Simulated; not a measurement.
# SiC: a jump of Al, part 2 of 4

Aim: the barrier when Al trades places with a neighbouring Si vacancy in SiC, in a supercell of 32 host sites. The ends are relaxed and joined by a climbing-image nudged elastic band.

DFT PBE, scalar-relativistic, plane waves, PAW. Earlier steps stand in the parts before.

### Step 7. The output, continued: Al after trading places with the vacancy, charge +0, atoms relaxed

The log, continued:

```text
Per-site moments (μB) at R_I (Å): [(0.002058033425556044, 0.7940299896642304), (0.00034873574359675343, 0.7546315403129038), (0.0003487357435967685, 0.7546315403129038), (-0.00015541362689187695, 0.7794142819702133), (-0.0001554136268918732, 0.7794142819702136), (0.0001485257367192131, 0.7755072831184365), (0.006260465675603459, 0.7541242487338361), (0.0008339852404126078, 0.7599646559038299), (0.0002568313818954696, 0.7638069934127099), (0.0003495776122564023, 0.7621616105427472), (0.00034957761225645875, 0.762161610542747), (0.0005837626204920093, 0.7776530671842323), (0.0002602295136434656, 0.7716688313676061), (0.0008063468074841745, 0.7680694218948413), (0.0008063468074841725, 0.7680694218948416), (0.3468935136063181, 0.7599646559038299), (0.0025704412303234497, 0.7631401460670993), (0.0035858517532556334, 0.7730573494064155), (0.0035858517532556503, 0.7730573494064155), (0.0024842882400503865, 0.7776530671842323), (0.0024842882400503883, 0.7776530671842325), (0.0030298046732666404, 0.7778734643261254), (0.01592734996678776, 0.7541242487338361), (0.03019291171921547, 0.7766130817379037), (0.030192911719215416, 0.7766130817379029), (0.0006159076302607251, 0.7755072831184365), (0.03442329982652027, 0.775995715241381), (0.017803048443789892, 0.7546315403129038), (0.017803048443789948, 0.7546315403129038), (0.004210260858080639, 0.7574850076727122), (0.008251596930549221, 0.761280567120981)]
Free energy (F): -13451.588217 eV
Harris-Foulkes:  -13451.588217 eV  (|F-HF|=3.51e-9)
Internal energy: -13451.588217 eV  (E = F + TS)
E sigma→0 (E₀):  -13451.588217 eV
Fermi energy:    8.898037 eV
--- Per-component energies (eV) ---
  E_band       = 342.326524
  E_kinetic    = 2100.205720
  E_local      = -2095.849743  (includes V_loc(G=0)·N_el)
  E_nonlocal   = 793.247208
  E_hartree    = 683.250761
  E_xc         = -1611.073063
  E_vxc        = -1676.409154  (∫ρ·V_xc dr)
  E_paw        = -9234.953032  (= ΣΔE_a)
  E_vpaw       = -145.368441  (= ΣTr[D̂ρ^β])
  E_aug_tail   = 0.000184  (compensation charges beyond the density's cutoff)
  E_ewald      = -4086.416252
  E_smearing   = -0.000000  (= −TS)
  E_closure    = 0.000000  (closes the sum)
  Σ components = -13451.588217   (vs F -13451.588217, Δ=0.00e0)
--- Forces (eV/Å), atoms counted from 1 ---
  atom   1  Al    -0.00278535    -0.00160812    -0.00475410
  atom   2  Si    -0.00389586    -0.00408247    -0.00550752
  atom   3  Si    -0.00548345    -0.00133268    -0.00550752
  atom   4  Si     0.00279220    -0.00147951    -0.00455025
  atom   5  Si     0.00011480     0.00315787    -0.00455025
  atom   6  Si    -0.00237623    -0.00137192    -0.00326892
  atom   7  Si     0.00152257     0.00087906     0.00146520
  atom   8  Si     0.00307173     0.00177346     0.00572262
  atom   9  Si    -0.00028225    -0.00016296    -0.00010034
  atom  10  Si    -0.00119194     0.00155497     0.00862836
  atom  11  Si     0.00075067    -0.00180974     0.00862836
  atom  12  Si    -0.00156943    -0.00090611     0.00480704
  atom  13  Si    -0.00178909    -0.00103293    -0.00133548
  atom  14  Si    -0.00144374     0.00162884     0.00455938
  atom  15  Si     0.00068875    -0.00206474     0.00455938
  atom  16  C     -0.00052960    -0.00030576    -0.00375567
  atom  17  C      0.00174906     0.00100982    -0.00219793
  atom  18  C     -0.00106080    -0.00008724     0.00132650
  atom  19  C     -0.00060595    -0.00087506     0.00132650
  atom  20  C     -0.00142789     0.00213965     0.00212501
  atom  21  C      0.00113904    -0.00230641     0.00212501
  atom  22  C      0.00200717     0.00115884     0.00180170
  atom  23  C      0.00223267     0.00128903     0.01302121
  atom  24  C      0.00107504     0.00017180     0.00110472
  atom  25  C      0.00068630     0.00084512     0.00110472
  atom  26  C      0.00015538     0.00008971    -0.00802682
  atom  27  C      0.00044021     0.00025415    -0.00195366
  atom  28  C      0.00058866     0.00002425    -0.00372014
  atom  29  C      0.00031533     0.00049767    -0.00372014
  atom  30  C      0.00207422     0.00119755    -0.00486573
  atom  31  C      0.00308027     0.00177839    -0.00445550
  max |Σ_I F_I| component: 4.25e-5 eV/Å
--- Band table (eV; the first three rows and the last of 12) ---
  k-point 0 ↑: bands = ["-6.7144", "-5.6794", "-5.3755", "-3.6037", "-3.3193", "-3.2873", "-3.2573", "-2.8801", "-2.8189", "-2.6620", "-2.4968", "-2.2679", "-2.1857", "-1.8043", "-1.6611", "-1.6059", "0.0752", "0.2450", "0.2583", "0.4391", "0.8714", "1.0961", "1.4248", "1.5405", "1.7031", "1.7302", "2.3779", "2.9362", "3.4774", "3.9189", "4.1002", "4.2233", "4.3039", "4.6270", "5.1174", "5.4031", "5.4428", "5.4987", "5.5108", "5.9576", "6.1504", "6.1677", "6.1754", "6.2308", "6.4491", "6.7377", "6.7557", "6.8011", "6.9428", "7.0988", "7.3064", "7.3821", "7.4377", "7.5514", "7.6814", "7.8864", "7.9171", "7.9357", "8.3915", "8.4093", "8.4810", "8.7362", "10.6130", "10.7487", "11.0316", "11.0974", "11.5127", "11.7546", "11.9705", "12.0249", "12.8389", "12.9850", "13.0054", "13.5836", "13.6344", "13.7393", "13.8947", "14.2932", "14.2980", "14.4096", "14.7598", "14.8048", "14.8704", "15.2594", "15.3348", "15.5224", "15.5674", "15.8986", "16.0028", "16.1387", "16.1481", "16.3100", "16.4173"]
  k-point 1 ↑: bands = ["-6.5580", "-6.2360", "-4.4445", "-4.1218", "-3.4236", "-3.2466", "-3.2303", "-3.0855", "-2.9479", "-2.7347", "-2.2943", "-2.2306", "-2.0192", "-1.8835", "-1.7342", "-1.6585", "0.4726", "0.4950", "0.5962", "0.8479", "1.1190", "1.1637", "1.2116", "1.2425", "1.4075", "1.4243", "1.8963", "2.1388", "2.7211", "4.3939", "4.8361", "4.8393", "5.0547", "5.1714", "5.2296", "5.2344", "5.5005", "5.5320", "5.5381", "5.8225", "5.9531", "5.9766", "6.1513", "6.2543", "6.3834", "6.4590", "6.5423", "6.9066", "6.9658", "7.0570", "7.0831", "7.2523", "7.4234", "7.4844", "7.4887", "7.7005", "7.9704", "7.9976", "8.1648", "8.3542", "8.3906", "8.4222", "10.6621", "11.0462", "11.2238", "11.2786", "11.8096", "12.0939", "12.1001", "12.2862", "12.9184", "13.0068", "13.0426", "13.1643", "13.2005", "13.3662", "13.7158", "14.5199", "14.5954", "14.7548", "14.8399", "15.0512", "15.3450", "15.4403", "15.5214", "15.6171", "15.6359", "15.7197", "15.8296", "15.9602", "16.0890", "16.1284", "16.3812"]
  k-point 2 ↑: bands = ["-5.9526", "-5.5148", "-4.9542", "-4.6214", "-4.4784", "-3.8867", "-3.6870", "-3.4805", "-2.8901", "-2.8603", "-2.6053", "-2.4649", "-2.4033", "-1.5963", "-1.3916", "-1.2169", "0.7664", "1.2693", "1.4049", "1.6563", "1.6781", "1.8266", "1.8701", "2.6794", "2.9464", "3.2427", "3.3739", "3.4052", "3.4795", "3.6073", "3.7913", "3.8366", "3.8462", "4.0246", "4.2815", "4.6687", "4.9122", "4.9599", "4.9786", "5.0570", "5.2639", "5.3804", "5.5531", "5.7374", "5.8822", "6.0934", "6.2501", "6.3899", "6.4280", "6.4615", "6.5139", "6.7599", "6.7974", "6.9471", "7.0804", "7.1268", "7.6609", "7.6727", "7.7656", "8.1051", "8.1061", "8.3822", "9.7253", "11.8431", "12.2408", "12.3956", "12.6125", "12.9602", "13.0002", "13.1660", "13.4824", "13.5254", "13.5904", "13.6804", "14.2874", "14.4247", "14.6706", "14.9501", "15.0238", "15.2212", "15.4699", "15.5116", "15.7252", "15.8689", "16.2512", "16.3495", "16.4055", "16.4477", "16.4653", "16.6040", "16.7250", "16.9363", "17.0052"]
  k-point 5 ↓: bands = ["-5.6608", "-5.4345", "-5.3773", "-4.9526", "-3.7884", "-3.5687", "-3.5595", "-3.3727", "-3.2576", "-3.0944", "-2.8399", "-2.4257", "-1.8439", "-1.6649", "-1.4670", "-1.0907", "1.2505", "1.3816", "1.6064", "1.7402", "1.8899", "2.1519", "2.3449", "2.4280", "2.5086", "2.6395", "2.9313", "3.4346", "3.8222", "3.8495", "3.9027", "4.0052", "4.1697", "4.3315", "4.3902", "4.4963", "4.5815", "4.7648", "4.8577", "4.9565", "5.1103", "5.1703", "5.3320", "5.5291", "5.7202", "5.9505", "6.2655", "6.3229", "6.3491", "6.7756", "6.8861", "7.0054", "7.0308", "7.0611", "7.1820", "7.4880", "7.7005", "7.7632", "7.7794", "7.8911", "8.5695", "9.3452", "10.3880", "11.3259", "12.4778", "12.5465", "12.7291", "12.9219", "13.0201", "13.1577", "13.2946", "13.4184", "14.1152", "14.2044", "14.4096", "14.5426", "14.6102", "14.7534", "14.8763", "15.2271", "15.3949", "15.4720", "15.6151", "15.6353", "15.7141", "16.0883", "16.1577", "16.7331", "16.8730", "16.9142", "17.0338", "17.0806", "17.2408"]
--- Relaxed structure (9 steps of the walk, 9 accepted, 0 SCFs on fresh bases) ---
  F+E_penalty+E_count = -13451.58821653 eV   max|allowed force component| = 1.302e-2 eV/Å
  atoms:
    - { symbol: Al, position: [-0.15286074200725874, 0.19427851598548262, 0.07597030479982489] }
    - { symbol: Si, position: [0.3281494664169148, 0.6644551104938945, 0.06807134064256616] }
    - { symbol: Si, position: [0.836305644076979, 0.6644551104938943, 0.06807134064256616] }
    - { symbol: Si, position: [0.16602261032395574, 0.3326641354063866, 0.5626310223115394] }
    - { symbol: Si, position: [0.6666415250824307, 0.33266413540638673, 0.5626310223115394] }
    - { symbol: Si, position: [0.16796089962514746, 0.8359217992502948, 0.5644347383957252] }
    - { symbol: Si, position: [0.6657250638137868, 0.8314501276275743, 0.5539066017307449] }
    - { symbol: Si, position: [0.5006492318314315, 0.5012984636628632, 0.31036717094047367] }
    - { symbol: Si, position: [1.001120286140578, 0.5022405722811563, 0.31878504614368186] }
    - { symbol: Si, position: [0.5024970801913005, 1.0025497455553807, 0.3130982142271708] }
    - { symbol: Si, position: [1.00005266536408, 1.0025497455553807, 0.3130982142271708] }
    - { symbol: Si, position: [0.500109276171289, 0.5002185523425784, 0.8064197372616164] }
    - { symbol: Si, position: [1.001666286137266, 0.5033325722745323, 0.8136417609904895] }
    - { symbol: Si, position: [0.5051698503093427, 0.9913984470651189, 0.8054261320123277] }
    - { symbol: Si, position: [0.9862285967557765, 0.9913984470651191, 0.8054261320123277] }
    - { symbol: C, position: [0.333688245194264, 0.16737649038852825, 0.26713845780018575] }
    - { symbol: C, position: [0.8358303614403269, 0.17166072288065456, 0.2656273954113563] }
    - { symbol: C, position: [0.33281748981211956, 0.668200112297138, 0.2530677222559328] }
    - { symbol: C, position: [0.835382622485018, 0.6682001122971382, 0.2530677222559328] }
    - { symbol: C, position: [0.16344651617209535, 0.3302558815983524, 0.7524650254110088] }
    - { symbol: C, position: [0.6668093654262568, 0.3302558815983524, 0.7524650254110088] }
    - { symbol: C, position: [0.16812541980169035, 0.8362508396033808, 0.7525772778698074] }
    - { symbol: C, position: [0.6623966078603215, 0.8247932157206433, 0.7343558725614109] }
    - { symbol: C, position: [0.0021697287454814597, -7.146668186779038e-5, 0.500404295389348] }
    - { symbol: C, position: [0.4977588045726506, -7.146668186780447e-5, 0.500404295389348] }
    - { symbol: C, position: [0.0018452007244943098, 0.5036904014489887, 0.5048451131527717] }
    - { symbol: C, position: [0.4983212021497997, 0.4966424042995996, 0.49810978783083454] }
    - { symbol: C, position: [-0.10537106774030017, -0.0507859342966492, 0.9827299959103235] }
    - { symbol: C, position: [0.5545851334436508, -0.05078593429664924, 0.9827299959103235] }
    - { symbol: C, position: [0.012942764623938549, 0.5258855292478771, 0.9979384556057599] }
    - { symbol: C, position: [0.5304805317051682, 0.5609610634103361, 0.9899469709848758] }
--- Löwdin populations: 31 sites ---
  site symbol       q [e]    m [muB]
     0     Al      2.0909    -0.0009
     1     Si      2.8909     0.0013
     2     Si      2.8909     0.0013
     3     Si      2.9418    -0.0014
     4     Si      2.9418    -0.0014
     5     Si      2.9356    -0.0005
     6     Si      2.9295     0.0115
     7     Si      2.9251    -0.0150
     8     Si      2.9125     0.0008
     9     Si      2.9154    -0.0152
    10     Si      2.9154    -0.0152
    11     Si      2.9131     0.0014
    12     Si      2.9013     0.0002
    13     Si      2.9069     0.0012
    14     Si      2.9069     0.0012
    15      C      4.7915     0.7150
    16      C      5.0842     0.0061
    17      C      4.9996     0.0068
    18      C      4.9996     0.0068
    19      C      4.9778     0.0043
    20      C      4.9778     0.0043
    21      C      4.9857     0.0050
    22      C      5.0043     0.0241
    23      C      4.9783     0.0488
    24      C      4.9783     0.0488
    25      C      4.9820     0.0010
    26      C      4.9693     0.0551
    27      C      4.7023     0.0298
    28      C      4.7023     0.0298
    29      C      5.0481     0.0072
    30      C      4.6648     0.0141
  spilling = 0.010050 (of n_electrons = 123.000000)
```

Wall time 3.7 min (4 threads of AMD EPYC (Zen 3), shared host); peak memory 1.3 GiB.

Relaxation path:

| step | energy from step 1 (eV/cell) | largest force component (eV/Å) |
| --- | --- | --- |
| 1 | 0.0000 | 2.1203 |
| 2 | -0.8926 | 0.9110 |
| 3 | -1.2674 | 0.7694 |
| 4 | -1.4490 | 0.9820 |
| 5 | -1.5675 | 0.6168 |
| 6 | -1.5880 | 0.2879 |
| 7 | -1.6214 | 0.0762 |
| 8 | -1.6225 | 0.0403 |
| 9 | -1.6227 | 0.0130 |

Step 1 is the start.

The largest move, 0.59 Å, is shared by several atoms, C29 among them.

Total moment 1.00 μB. The largest moments inside atomic spheres (μB): C16 (0.35).

The maps below use the cell's axes, with the origin moved to put the defect at the centre.

Density in a lattice plane of the grid's cell (edges 6.19 and 10.13 Å, at 0.481 of the third edge), which holds Al and Si and C.

Values in e/Å³, 12 rows by 8 columns:
```
0.08 0.45 0.64 0.14 0.08 0.40 0.61 0.14
0.08 0.18 0.23 0.12 0.11 0.18 0.22 0.10
0.85 0.41 0.33 0.89 1.19 0.48 0.31 0.70
1.74 0.42 0.25 1.13 1.70 0.41 0.25 1.28
0.70 0.17 0.09 0.30 0.41 0.17 0.12 0.51
0.14 0.54 0.47 0.21 0.07 0.27 0.35 0.28
0.36 1.21 1.30 0.43 0.16 0.30 0.41 0.34
0.10 0.41 0.56 0.15 0.07 0.15 0.21 0.10
0.10 0.35 0.44 0.14 0.10 0.39 0.54 0.15
0.10 0.49 0.63 0.15 0.09 0.41 0.58 0.13
0.05 0.19 0.24 0.07 0.05 0.17 0.22 0.07
0.09 0.38 0.51 0.14 0.10 0.40 0.56 0.15
```
Columns run along the first of these edges and rows up along the second, over one cell in 8 and 12 even steps from the bottom left corner. Atoms in the plane (fractional): Al at (0.48, 0.51), Si at (0.95, 0.50), C at (0.46, 0.70), C at (0.96, 0.68).

ELF in the same plane.

Values, 12 rows by 8 columns:
```
0.06 0.72 0.83 0.18 0.05 0.66 0.81 0.17
0.06 0.25 0.36 0.12 0.13 0.23 0.38 0.09
0.70 0.71 0.48 0.81 0.70 0.76 0.45 0.79
0.28 0.69 0.40 0.72 0.50 0.64 0.39 0.67
0.89 0.24 0.09 0.63 0.79 0.30 0.13 0.79
0.16 0.78 0.72 0.22 0.08 0.66 0.69 0.29
0.38 0.80 0.39 0.59 0.11 0.67 0.63 0.50
0.09 0.66 0.74 0.19 0.04 0.22 0.31 0.09
0.08 0.50 0.57 0.15 0.09 0.70 0.83 0.22
0.08 0.76 0.85 0.19 0.07 0.66 0.81 0.16
0.03 0.28 0.34 0.06 0.03 0.23 0.31 0.06
0.08 0.65 0.77 0.22 0.09 0.71 0.84 0.24
```
Columns run along the first of these edges and rows up along the second, over one cell in 8 and 12 even steps from the bottom left corner. Atoms in the plane (fractional): Al at (0.48, 0.51), Si at (0.95, 0.50), C at (0.46, 0.70), C at (0.96, 0.68).

Both are smooth fields of the valence electrons: close to the nuclei they are not physical.

Spin density (up less down) in a lattice plane of the grid's cell (edges 6.19 and 10.13 Å, at 0.481 of the third edge), which holds Al and Si and C.

Values in e/Å³, 12 rows by 8 columns:
```
0.00 0.00 0.00 0.00 0.00 0.00 0.00 0.00
0.00 0.00 0.00 0.00 0.00 0.00 0.00 0.00
0.00 0.00 0.00 0.00 0.00 0.00 0.00 0.00
0.00 0.00 0.00 0.00 0.00 0.00 0.00 0.00
0.00 0.00 0.00 0.00 0.00 0.00 0.00 0.00
0.00 0.00 0.00 0.00 0.00 0.00 0.00 0.00
0.00 0.00 0.01 0.00 0.00 0.00 0.00 0.00
0.00 0.00 0.00 0.00 0.00 0.00 0.00 0.00
0.00 0.00 0.00 0.00 0.00 0.00 0.00 0.00
0.00 0.00 0.00 0.00 0.00 0.00 0.00 0.00
0.00 0.00 0.00 0.00 0.00 0.00 0.00 0.00
0.00 0.01 0.01 0.00 0.00 0.00 0.00 0.00
```
Columns run along the first of these edges and rows up along the second, over one cell in 8 and 12 even steps from the bottom left corner. Atoms in the plane (fractional): Al at (0.48, 0.51), Si at (0.95, 0.50), C at (0.46, 0.70), C at (0.96, 0.68).

Outside the cores ELF peaks at 0.95 on the C–Si line, 0.9 Å from C; 0.95 beside C, off the lines to its neighbours, 0.8 Å from C; 0.94 on the C–Al line, 0.9 Å from C.

(Continued in part 3 of 4.)
